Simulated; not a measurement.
# HfO2: As on a Hf site, part 2 of 4

Aim: put As on a Hf site into a supercell of HfO2 (Pca2_1 host), relax it, and see where its spin, its levels and any extra charge sit.

DFT PBE, scalar-relativistic, plane waves, PAW. The steps go on from the part before.

## Step 3: Relaxing the defect cell

Atoms within 3.2 Å of the site are nudged at random by about 0.03 Å, and the nearest get small starting moments, so that symmetry and spin can break.

Edit input.yaml of step 2 so:

```diff
@@ -6,3 +6,3 @@
   atoms:
-    - { symbol: Hf, position: [0.25446, 0.137223, 0.150243] }
+    - { symbol: As, position: [0.2567462918, 0.1381951913, 0.1555781333], spin: 0.5 }
     - { symbol: Hf, position: [0.75446, 0.637223, 0.150243] }
@@ -22,3 +22,3 @@
     - { symbol: Hf, position: [0.736981, 0.854217, 0.849757] }
-    - { symbol: O, position: [0.225311, 0.37357, 0.219614] }
+    - { symbol: O, position: [0.219441708, 0.3743438811, 0.2177407626], spin: 0.5 }
     - { symbol: O, position: [0.725311, 0.87357, 0.219614] }
@@ -26,3 +26,3 @@
     - { symbol: O, position: [0.225311, 0.87357, 0.719614] }
-    - { symbol: O, position: [0.975311, 0.005697, 0.101741] }
+    - { symbol: O, position: [0.9818040372, 0.0100144307, 0.1059827016], spin: 0.5 }
     - { symbol: O, position: [0.475311, 0.505697, 0.101741] }
@@ -30,3 +30,3 @@
     - { symbol: O, position: [0.975311, 0.505697, 0.601741] }
-    - { symbol: O, position: [0.476205, 0.11312, 0.097033] }
+    - { symbol: O, position: [0.472852585, 0.1121198473, 0.0934418408] }
     - { symbol: O, position: [0.976205, 0.61312, 0.097033] }
@@ -35,6 +35,6 @@
     - { symbol: O, position: [0.726205, 0.379172, 0.113084] }
-    - { symbol: O, position: [0.226205, 0.879172, 0.113084] }
+    - { symbol: O, position: [0.2296934096, 0.882736668, 0.1151240655], spin: 0.5 }
     - { symbol: O, position: [0.226205, 0.379172, 0.613084] }
     - { symbol: O, position: [0.726205, 0.879172, 0.613084] }
-    - { symbol: O, position: [0.266088, 0.129172, 0.402967] }
+    - { symbol: O, position: [0.2650201439, 0.1250596151, 0.4062154276], spin: 0.5 }
     - { symbol: O, position: [0.766088, 0.629172, 0.402967] }
@@ -42,3 +42,3 @@
     - { symbol: O, position: [0.266088, 0.629172, 0.902967] }
-    - { symbol: O, position: [0.516088, 0.36312, 0.386916] }
+    - { symbol: O, position: [0.5104022324, 0.3544150199, 0.3843313487], spin: 0.5 }
     - { symbol: O, position: [0.016088, 0.86312, 0.386916] }
@@ -48,3 +48,3 @@
     - { symbol: O, position: [0.153956, 0.62357, 0.398259] }
-    - { symbol: O, position: [0.153956, 0.12357, 0.898259] }
+    - { symbol: O, position: [0.1487779445, 0.117469929, 0.8938417056], spin: 0.5 }
     - { symbol: O, position: [0.653956, 0.62357, 0.898259] }
@@ -54,2 +54,4 @@
     - { symbol: O, position: [0.903956, 0.755697, 0.780386] }
+magnetization:
+  spin_polarized: true
 basis:
@@ -67,5 +69,10 @@
   stress: false
-  eigenvalues: true
+  eigenvalues: false
   bader: false
-  write_density: true
+  write_density: false
   volumetric_format: npy
+  populations: true
+relax:
+  adjacent_minimum: "off"
+  max_steps: 30
+  f_tol: 0.05
```

The run is started by

```bash
$ dft run input.yaml --threads 4 --pin off --max-ram 10240MiB --backend cpu --events-out ev --progress --plain --runs-dir out
```

Output:

```text
settings of this run that can trade accuracy for cost: output.eigenvalues: false. Do not mix this run's numbers with those of runs without the same settings; the input reference describes each key
Warning: RAYON_NUM_THREADS=4 ignored (pool sized by the plan → 4); use --threads N
Engine: dft, aarch64-unknown-linux-gnu
Pseudopotentials: kind: paw
Pseudopotential: As, paw, valence charge 15, recommended cutoff 420 eV (normal), As.paw
Pseudopotential: Hf, paw, valence charge 26, recommended cutoff 420 eV (normal), Hf.paw
Pseudopotential: O, paw, valence charge 6, recommended cutoff 420 eV (normal), O.paw
Functional definition: PBE
  parameter kappa = 0.804
  parameter beta = 0.06672455060314922
  exchange = pbe_x(kappa = kappa, mu = beta*pi^2/3)
  correlation = pbe_c(beta = beta)
Crystal: 48 atoms, lattice volume = 525.859 Å³
Basis set: ecut = 420 eV, 10293 PW (Γ), exchange–correlation on 120×120×120 points (8 copies of the dense FFT grid, shifted against one another)
Bands: 361, of which v1, the nominal top of the filled ones, is band 299 counted from 1 (298 counted from 0)
Symmetry: 1 space group operations
Space group: P1 (ITA 1), of the structure as read, at distance tolerance 8.1e-5 Å
Magnetic group: BNS 1.1 (UNI 1), of the structure as read, at distance tolerance 8.1e-5 Å
k-points: 8
Non-local potential: As, projectors of the file, l = 0: 2, l = 1: 2, l = 2: 3, l = 3: 1
Non-local potential: Hf, projectors of the file, l = 0: 3, l = 1: 2, l = 2: 2, l = 3: 3
Non-local potential: O, projectors of the file, l = 0: 2, l = 1: 2, l = 2: 1
PAW form: soft (Blöchl's): semilocal exchange-correlation on the pseudo side does not see the compensation charge
PAW one-centre angular grid: As, 590 points (default); XC on 64 Gauss nodes
PAW one-centre angular grid: Hf, 590 points (default); XC on 64 Gauss nodes
PAW one-centre angular grid: O, 110 points (default); XC on 64 Gauss nodes
Initial density: superposition of atomic densities (chi_scale 0.1, normalization cell, long waves kept (reshape's long-wave potential 0.34 eV rms))
Starting moments: Σ|m| = 3.5 μB on 7 of 48 sites
Initial wavefunctions: pseudopotential atomic-orbital guess
Functional: x = pbe(κ = 0.804, μ = 0.2195149727645171), c = pbe(β = 0.06672455060314922)
SCF iter   1: F=—  HF=-258926.570840 eV  |F-HF|=—  |Δ(HF+E_count)|=         —  Δρ=5.86e-2 (↑5.86e-2 ↓4.80e-2)  dr2=1.05e2  dr2_m=6.52e-1  M=0.586 μB ∫|m|=1.311 μB  β_m=0.30  ethr=3.10e-3  ⟨swp⟩=5.1  Hψ=17353  notcnv=0  defer=373
Mixer restart at iter 1: flushing history
preconditioner: auto → Kerker (q_TF=auto, 2.787 Å⁻¹)  [metal: Δε(μ)=0.048 eV  Ē_g=19.135 eV  σ=0.050 eV  W_gap=0.48  n_scr=192 (ndim 8)  ℏωp=38.6 eV  f_vac=0.000  D(μ)=6.54/eV (n_scr^D=26)]
spin=Collinear: Kerker preconditioning applied to the charge; magnetization (m = ρ↑ − ρ↓) channel mixes plain (no charge-response kernel on spin).
SCF iter   2: F=—  HF=-258914.432354 eV  |F-HF|=—  |Δ(HF+E_count)|=    1.21e1  Δρ=3.70e-2 (↑3.70e-2 ↓3.25e-2)  dr2=5.31e1  dr2_m=3.61e-1  M=0.826 μB ∫|m|=1.217 μB  β_m=0.53  ethr=3.10e-3  ⟨swp⟩=2.6  Hψ=10715  notcnv=0  defer=878
SCF iter   3: F=—  HF=-258911.200183 eV  |F-HF|=—  |Δ(HF+E_count)|=    3.23e0  Δρ=1.52e-2 (↑1.36e-2 ↓1.52e-2)  dr2=1.11e1  dr2_m=3.33e-2  M=0.990 μB ∫|m|=1.123 μB  β_m=0.58  ethr=3.10e-3  ⟨swp⟩=3.1  Hψ=11155  notcnv=0  defer=889
SCF iter   4: F=—  HF=-258910.957431 eV  |F-HF|=—  |Δ(HF+E_count)|=   2.43e-1  Δρ=6.62e-3 (↑6.58e-3 ↓6.62e-3)  dr2=2.53e0  dr2_m=3.21e-3  M=0.998 μB ∫|m|=1.086 μB  β_m=0.63  ethr=1.86e-3  ⟨swp⟩=2.1  Hψ=11453  notcnv=0  defer=889
SCF iter   5: F=—  HF=-258910.669476 eV  |F-HF|=—  |Δ(HF+E_count)|=   2.88e-1  Δρ=4.04e-3 (↑3.63e-3 ↓4.04e-3)  dr2=8.12e-1  dr2_m=2.73e-3  M=0.999 μB ∫|m|=1.078 μB  β_m=0.81  ethr=4.23e-4  ⟨swp⟩=3.0  Hψ=9257  notcnv=0  defer=889
SCF iter   6: F=—  HF=-258910.801411 eV  |F-HF|=—  |Δ(HF+E_count)|=   1.32e-1  Δρ=1.96e-3 (↑1.93e-3 ↓1.96e-3)  dr2=2.29e-1  dr2_m=3.04e-4  M=1.000 μB ∫|m|=1.082 μB  β_m=0.80  ethr=1.36e-4  ⟨swp⟩=3.3  Hψ=10960  notcnv=0  defer=890
preconditioner: auto → Resta (q_TF=auto, 2.787 Å⁻¹)  ε∞=5.4  [insulator: Δε(μ)=0.212 eV  Ē_g=18.458 eV  σ=0.050 eV  W_gap=1.00  n_scr=192 (ndim 8)  ℏωp=38.6 eV  f_vac=0.034  D(μ)=0.05/eV (n_scr^D=0)  ε∞_Penn≈5.4]
spin=Collinear: Resta preconditioning applied to the charge; magnetization (m = ρ↑ − ρ↓) channel mixes plain (no charge-response kernel on spin).
SCF iter   7: F=—  HF=-258910.758351 eV  |F-HF|=—  |Δ(HF+E_count)|=         —  Δρ=1.39e-3 (↑1.24e-3 ↓1.39e-3)  dr2=5.21e-2  dr2_m=2.18e-4  M=1.000 μB ∫|m|=1.085 μB  β_m=0.80  ethr=3.84e-5  ⟨swp⟩=2.4  Hψ=10789  notcnv=0  defer=891
Mixer restart at iter 7: flushing history
SCF iter   8: F=—  HF=-258910.750989 eV  |F-HF|=—  |Δ(HF+E_count)|=   7.36e-3  Δρ=9.72e-4 (↑9.56e-4 ↓9.72e-4)  dr2=2.12e-2  dr2_m=3.10e-5  M=0.999 μB ∫|m|=1.086 μB  β_m=0.76  ethr=8.73e-6  ⟨swp⟩=2.0  Hψ=10471  notcnv=0  defer=891
SCF iter   9: F=—  HF=-258910.749705 eV  |F-HF|=—  |Δ(HF+E_count)|=   1.28e-3  Δρ=4.99e-4 (↑4.82e-4 ↓4.99e-4)  dr2=5.63e-3  dr2_m=1.15e-5  M=1.000 μB ∫|m|=1.086 μB  β_m=0.78  ethr=3.55e-6  ⟨swp⟩=2.0  Hψ=10314  notcnv=0  defer=891
SCF iter  10: F=—  HF=-258910.749290 eV  |F-HF|=—  |Δ(HF+E_count)|=   4.15e-4  Δρ=1.74e-4 (↑1.69e-4 ↓1.74e-4)  dr2=8.19e-4  dr2_m=6.37e-7  M=0.999 μB ∫|m|=1.087 μB  β_m=0.70  ethr=9.43e-7  ⟨swp⟩=2.0  Hψ=9606  notcnv=0  defer=893
SCF iter  11: F=—  HF=-258910.749191 eV  |F-HF|=—  |Δ(HF+E_count)|=   9.90e-5  Δρ=5.42e-5 (↑5.40e-5 ↓5.42e-5)  dr2=7.55e-5  dr2_m=1.95e-7  M=0.999 μB ∫|m|=1.087 μB  β_m=0.77  ethr=1.37e-7  ⟨swp⟩=2.0  Hψ=10312  notcnv=0  defer=893
SCF iter  12: F=-258910.749214 eV  HF=-258910.749225 eV  |F-HF|=1.15e-5  |Δ(HF+E_count)|=   3.44e-5  Δρ=2.61e-5 (↑2.58e-5 ↓2.61e-5)  dr2=1.46e-5  dr2_m=9.16e-9  M=0.999 μB ∫|m|=1.087 μB  ethr=1.05e-8  ⟨swp⟩=2.5  Hψ=18976  notcnv=0
SCF 1 converged in 12 iterations: F = -258910.749214 eV  dr2 = 1.46e-5
relax step   1: F+E_penalty+E_count = -258910.74921397 eV  Δ(F+E_penalty+E_count) = +0.000e0 eV  max|allowed force component| = 1.400e0 eV/Å  Δτ_max = 0.0000 Å  (12 SCF iters, dr2 threshold 6.25e-5 eV, accepted)
[... 14 lines left out ...]
relax step   2: F+E_penalty+E_count = -258910.95939698 eV  Δ(F+E_penalty+E_count) = -2.102e-1 eV  max|allowed force component| = 9.821e-1 eV/Å  Δτ_max = 0.0702 Å  (6 SCF iters, dr2 threshold 1.00e-4 eV, accepted)
[... 31 lines left out ...]
relax step   5: F+E_penalty+E_count = -258911.45913262 eV  Δ(F+E_penalty+E_count) = -9.151e-2 eV  max|allowed force component| = 1.882e-1 eV/Å  Δτ_max = 0.1206 Å  (6 SCF iters, dr2 threshold 1.00e-4 eV, accepted)
[... 23 lines left out ...]
relax step   7: F+E_penalty+E_count = -258911.46686521 eV  Δ(F+E_penalty+E_count) = -6.920e-4 eV  max|allowed force component| = 5.428e-3 eV/Å  Δτ_max = 0.0042 Å  (7 SCF iters, accepted)
SCF converged after 7 iterations
Magnetization: 1.0000 μB (299.0000 up, 298.0000 down)
Absolute magnetization: 1.0618 μB (∫|ρ↑−ρ↓|, with the PAW one-centre terms)
Spin contamination: 0.0014 ħ² per cell (⟨S²⟩ above its minimum at these occupations)
Per-site moments (μB) at R_I (Å): [(0.1317488423392969, 0.7554415877838632), (0.0005636099755499325, 0.8365820121032344), (-4.899584671341794e-5, 0.8293609802992501), (0.0002503114865921709, 0.8370780091070888), (0.001377093706700107, 0.8322053572421719), (0.0008176433947003215, 0.8555226717163422), (0.0007215231238263287, 0.8356028496427069), (0.002069393009766005, 0.8350571666160991), (0.0032247179192148537, 0.8652638890738289), (0.00043645284859649753, 0.8443130959784853), (0.002186587968310387, 0.8409122438071137), (0.0013920939624002648, 0.8267637641046215), (0.001169932356666736, 0.8494959383762543), (0.000834469274671882, 0.8343199298525422), (0.000932600472994954, 0.8280068660585841), (0.000301954453061744, 0.8585075666357638), (0.08458800575273231, 0.7907818951913812), (0.0023119276256527033, 0.8443130959784853), (0.0029379448057295842, 0.8409122438071137), (0.001964829301540707, 0.8267637641046215), (0.025409534061889928, 0.7554415877838632), (0.001119989063835994, 0.8280068660585841), (0.001212362724776093, 0.8343199298525422), (0.0008381877516551794, 0.8494959383762543), (0.018115607183228438, 0.8438344141747882), (0.004588541079756102, 0.8711376977939019), (0.010088146025593261, 0.8702708806390301), (0.002108755222478432, 0.8735884019362138), (0.003048989492154782, 0.8722817942675576), (0.13342739192964667, 0.8786784081562166), (0.0012413395455553391, 0.870646323695411), (0.0013530864489910068, 0.8759092005881546), (0.07861262626991912, 0.8732059352493643), (0.004641493181407085, 0.860035009764686), (9.558432192949361e-5, 0.8783116292050769), (0.0034736258436775837, 0.873724040958962), (0.04997921074452473, 0.8498628951962242), (0.004479689189943026, 0.8758190196443768), (0.0006612794088309427, 0.8694338182625457), (0.0013297793087313472, 0.8585075666357638), (0.0016859422677414683, 0.8293609802992501), (0.008134050280919245, 0.8370780091070888), (0.11171789316577369, 0.7620344395744645), (0.0002689581679025738, 0.8365820121032344), (0.0026342413409726154, 0.8322053572421719), (0.01592846091821387, 0.8555226717163422), (0.007293676571899538, 0.8356028496427069), (0.0025441361550777135, 0.8350571666160991)]
Free energy (F): -258911.466865 eV
Harris-Foulkes:  -258911.466865 eV  (|F-HF|=2.79e-9)
Internal energy: -258911.466865 eV  (E = F + TS)
E sigma→0 (E₀):  -258911.466865 eV
Fermi energy:    16.095868 eV
--- Per-component energies (eV) ---
  E_band       = 359.568135
  E_kinetic    = 12064.953325
  E_local      = -90670.436033  (includes V_loc(G=0)·N_el)
  E_nonlocal   = -17770.621957
  E_hartree    = 41694.424834
  E_xc         = -6951.542565
  E_vxc        = -7100.658295  (∫ρ·V_xc dr)
  E_paw        = -110812.080441  (= ΣΔE_a)
  E_vpaw       = 20447.402934  (= ΣTr[D̂ρ^β])
  E_aug_tail   = 0.079099  (compensation charges beyond the density's cutoff)
  E_ewald      = -86466.243126
  E_smearing   = -0.000000  (= −TS)
  E_closure    = -0.000000  (closes the sum)
  Σ components = -258911.466865   (vs F -258911.466865, Δ=0.00e0)
--- Forces (eV/Å), atoms counted from 1 ---
  atom   1  As    -0.00225253    -0.00542987    -0.00066265
  atom   2  Hf     0.00107165     0.00062473     0.00030383
  atom   3  Hf     0.00182322     0.00066953    -0.00073312
  atom   4  Hf    -0.00160897     0.00188671    -0.00054945
  atom   5  Hf    -0.00391248    -0.00407297    -0.00098323
  atom   6  Hf    -0.00229640    -0.00056580     0.00090570
  atom   7  Hf     0.00359630    -0.00000073    -0.00058810
  atom   8  Hf     0.00178691    -0.00309031    -0.00123842
  atom   9  Hf    -0.00295060    -0.00321804    -0.00226602
  atom  10  Hf     0.00001959     0.00093346     0.00260953
  atom  11  Hf     0.00036869     0.00025679    -0.00227148
  atom  12  Hf     0.00045288     0.00251515    -0.00089248
  atom  13  Hf     0.00025255     0.00017479     0.00000415
  atom  14  Hf     0.00498884    -0.00164983    -0.00093630
  atom  15  Hf    -0.00161420     0.00452682     0.00403580
  atom  16  Hf     0.00073894    -0.00159352     0.00109799
  atom  17  O      0.00321606     0.00263215     0.00125618
  atom  18  O      0.00098421     0.00065476    -0.00017087
  atom  19  O     -0.00113912    -0.00023383    -0.00003200
  atom  20  O     -0.00212836    -0.00033028    -0.00318548
  atom  21  O      0.00437784     0.00362956    -0.00059427
  atom  22  O      0.00118839    -0.00002195     0.00111976
  atom  23  O     -0.00080161    -0.00138500    -0.00077837
  atom  24  O      0.00068230     0.00085607     0.00117304
  atom  25  O      0.00007625     0.00334319    -0.00050401
  atom  26  O     -0.00101867     0.00105565     0.00164150
  atom  27  O      0.00092296     0.00037019    -0.00139365
  atom  28  O     -0.00031823    -0.00032409    -0.00097814
  atom  29  O      0.00039802    -0.00038991     0.00083833
  atom  30  O      0.00172958     0.00115692     0.00237333
  atom  31  O     -0.00208164    -0.00175689     0.00088763
  atom  32  O      0.00008380     0.00136798    -0.00115512
  atom  33  O     -0.00358573     0.00327799     0.00375028
  atom  34  O     -0.00021935    -0.00074145    -0.00124535
  atom  35  O      0.00166702     0.00038625     0.00065623
  atom  36  O     -0.00000604    -0.00007806    -0.00153923
  atom  37  O     -0.00035010    -0.00116757     0.00150671
  atom  38  O     -0.00063568    -0.00130505     0.00235862
  atom  39  O      0.00068965    -0.00064509    -0.00091643
  atom  40  O      0.00065491     0.00016334    -0.00178650
  atom  41  O     -0.00260581    -0.00083103     0.00090005
  atom  42  O     -0.00142640     0.00057737    -0.00118587
  atom  43  O     -0.00202179    -0.00269607    -0.00011966
  atom  44  O      0.00217553     0.00146325    -0.00108621
  atom  45  O      0.00097267    -0.00045401    -0.00122574
  atom  46  O     -0.00098188    -0.00068229    -0.00025048
  atom  47  O     -0.00033617     0.00009851     0.00115625
  atom  48  O     -0.00062570    -0.00002626     0.00074579
  max |Σ_I F_I| component: 6.87e-5 eV/Å
--- Relaxed structure (7 steps of the walk, 7 accepted, 0 SCFs on fresh bases) ---
  F+E_penalty+E_count = -258911.46686521 eV   max|allowed force component| = 5.428e-3 eV/Å
  atoms:
    - { symbol: As, position: [0.21329903771590963, 0.128434240229981, 0.13659164991264083] }
    - { symbol: Hf, position: [0.759945710315784, 0.6422604441922377, 0.15091370255339318] }
    - { symbol: Hf, position: [0.7563186101870987, 0.13888564966083775, 0.652847060512616] }
    - { symbol: Hf, position: [0.2508565678510199, 0.6349785248519474, 0.6464185872952691] }
    - { symbol: Hf, position: [0.007500316528606776, 0.11007339547227618, 0.3763195907042482] }
    - { symbol: Hf, position: [0.5074926379313153, 0.6008555316648208, 0.367078169171534] }
    - { symbol: Hf, position: [0.506794237343879, 0.10520515644295428, 0.8684112128824932] }
    - { symbol: Hf, position: [0.005190990744692425, 0.6055911684830646, 0.8660214873556905] }
    - { symbol: Hf, position: [0.9857569867302474, 0.39110385072968556, 0.13280017692163473] }
    - { symbol: Hf, position: [0.48781854558876475, 0.8892847451580248, 0.13052966357418488] }
    - { symbol: Hf, position: [0.48885682352789483, 0.3876839290488053, 0.631063289091176] }
    - { symbol: Hf, position: [0.9872817256565052, 0.8831252955094508, 0.6320847244327532] }
    - { symbol: Hf, position: [0.7301454960529441, 0.3506627342679076, 0.3450185087481053] }
    - { symbol: Hf, position: [0.24130958380093673, 0.8600569309913066, 0.34705755469102895] }
    - { symbol: Hf, position: [0.24107418230512176, 0.3595249361921252, 0.8546115964914085] }
    - { symbol: Hf, position: [0.7288176408881923, 0.8499090715113727, 0.8403341061774718] }
    - { symbol: O, position: [0.22289720212406536, 0.36066105502614854, 0.22136927603786036] }
    - { symbol: O, position: [0.7303289786226912, 0.8783499325805888, 0.22011446353222805] }
    - { symbol: O, position: [0.7267444894497793, 0.3718139953857902, 0.7310837585479056] }
    - { symbol: O, position: [0.22473098277820044, 0.8727177327087001, 0.7243180426201994] }
    - { symbol: O, position: [0.9770022951460291, 0.0049140280485269194, 0.09929539553919137] }
    - { symbol: O, position: [0.47853759107710403, 0.50431199623443, 0.10306115854004612] }
    - { symbol: O, position: [0.4761811495752588, 0.0036055921189872484, 0.6006020194120569] }
    - { symbol: O, position: [0.9727320010803098, 0.5009829618191329, 0.6009139724242386] }
    - { symbol: O, position: [0.49580203081993346, 0.11299827643663637, 0.09851569365829554] }
    - { symbol: O, position: [0.977879910924759, 0.6203726508130084, 0.09789733835249875] }
    - { symbol: O, position: [0.981119652271215, 0.1142630090388757, 0.6061645082797946] }
    - { symbol: O, position: [0.46973522498604314, 0.613022515357317, 0.5939286052989432] }
    - { symbol: O, position: [0.7287258691446344, 0.38147526907446455, 0.1086763322747308] }
    - { symbol: O, position: [0.22483634505762512, 0.8841476232166418, 0.10546701818768495] }
    - { symbol: O, position: [0.22685679114722965, 0.3793767970585862, 0.6157700078109529] }
    - { symbol: O, position: [0.7207012722947039, 0.874254064850314, 0.605308437266838] }
    - { symbol: O, position: [0.26390352156033253, 0.13075730137310082, 0.399137410425428] }
    - { symbol: O, position: [0.7702055365773682, 0.6306693982578352, 0.3999284284611184] }
    - { symbol: O, position: [0.7688806855383145, 0.1255416792940684, 0.9045306276465821] }
    - { symbol: O, position: [0.26705715271197444, 0.6273161949769486, 0.9030113414189558] }
    - { symbol: O, position: [0.5371722770434758, 0.38162082096011585, 0.4116920731701478] }
    - { symbol: O, position: [0.02173087416155231, 0.8674748989315164, 0.3914076831870067] }
    - { symbol: O, position: [0.02048805998631492, 0.3659456070583434, 0.8939520316768528] }
    - { symbol: O, position: [0.5127820600906878, 0.8575607821507845, 0.8819885067916811] }
    - { symbol: O, position: [0.6557135949031428, 0.1223620321683023, 0.4013238384854056] }
    - { symbol: O, position: [0.15458011842544722, 0.6249650118853289, 0.395443171458693] }
    - { symbol: O, position: [0.14213971049535823, 0.11664887731060758, 0.9074110422518178] }
    - { symbol: O, position: [0.6508384159459859, 0.623683971060091, 0.8966746117162077] }
    - { symbol: O, position: [0.9108201872129453, 0.25968865095569116, 0.2828807500595697] }
    - { symbol: O, position: [0.3960132780054908, 0.7484077781126905, 0.2724755072401024] }
    - { symbol: O, position: [0.3947405489181107, 0.24756909150398287, 0.7764060551006676] }
    - { symbol: O, position: [0.8947854511550062, 0.7485873822256466, 0.7735487983106528] }
--- Löwdin populations: 48 sites ---
  site symbol       q [e]    m [muB]
     0     As     13.5319     0.3382
     1     Hf     24.5833     0.0013
     2     Hf     24.5926    -0.0002
     3     Hf     24.5836     0.0003
     4     Hf     24.5763     0.0041
     5     Hf     24.5692     0.0012
     6     Hf     24.5890     0.0019
     7     Hf     24.5871     0.0045
     8     Hf     24.5828     0.0069
     9     Hf     24.5794     0.0006
    10     Hf     24.5800     0.0072
    11     Hf     24.5849     0.0035
    12     Hf     24.5753     0.0019
    13     Hf     24.5813     0.0021
    14     Hf     24.5798     0.0025
    15     Hf     24.5824     0.0013
    16      O      6.6791     0.0897
    17      O      6.6713     0.0023
    18      O      6.6617     0.0035
    19      O      6.6572     0.0023
    20      O      6.6772     0.0244
    21      O      6.6585     0.0014
    22      O      6.6678     0.0015
    23      O      6.6765     0.0010
    24      O      6.6372     0.0169
    25      O      6.6566     0.0050
    26      O      6.6565     0.0099
    27      O      6.6521     0.0024
    28      O      6.6564     0.0037
    29      O      6.6549     0.1377
    30      O      6.6549     0.0015
    31      O      6.6589     0.0014
    32      O      6.6541     0.0808
    33      O      6.6484     0.0055
    34      O      6.6651     0.0002
    35      O      6.6576     0.0039
    36      O      6.6617     0.0498
    37      O      6.6651     0.0048
    38      O      6.6641     0.0007
    39      O      6.6504     0.0014
    40      O      6.6594     0.0019
    41      O      6.6634     0.0086
    42      O      6.6817     0.1216
    43      O      6.6677     0.0003
    44      O      6.6698     0.0032
    45      O      6.6783     0.0182
    46      O      6.6751     0.0086
    47      O      6.6613     0.0033
  spilling = 0.002582 (of n_electrons = 597.000000)
settings of this run that can trade accuracy for cost: output.eigenvalues: false. Do not mix this run's numbers with those of runs without the same settings; the input reference describes each key
```

Run time: 11 min. Hardware: 4 threads of Arm Neoverse V1, shared host; peak memory 4.8 GiB.

```
step  energy from step 1 (eV)  largest force component (eV/Å)
   1                    0.000                           1.400
   2                   -0.210                           0.982
   3                   -0.414                           0.834
   4                   -0.618                           0.959
   5                   -0.710                           0.188
   6                   -0.717                           0.059
   7                   -0.718                           0.005
```

[end of part 2 of 4]
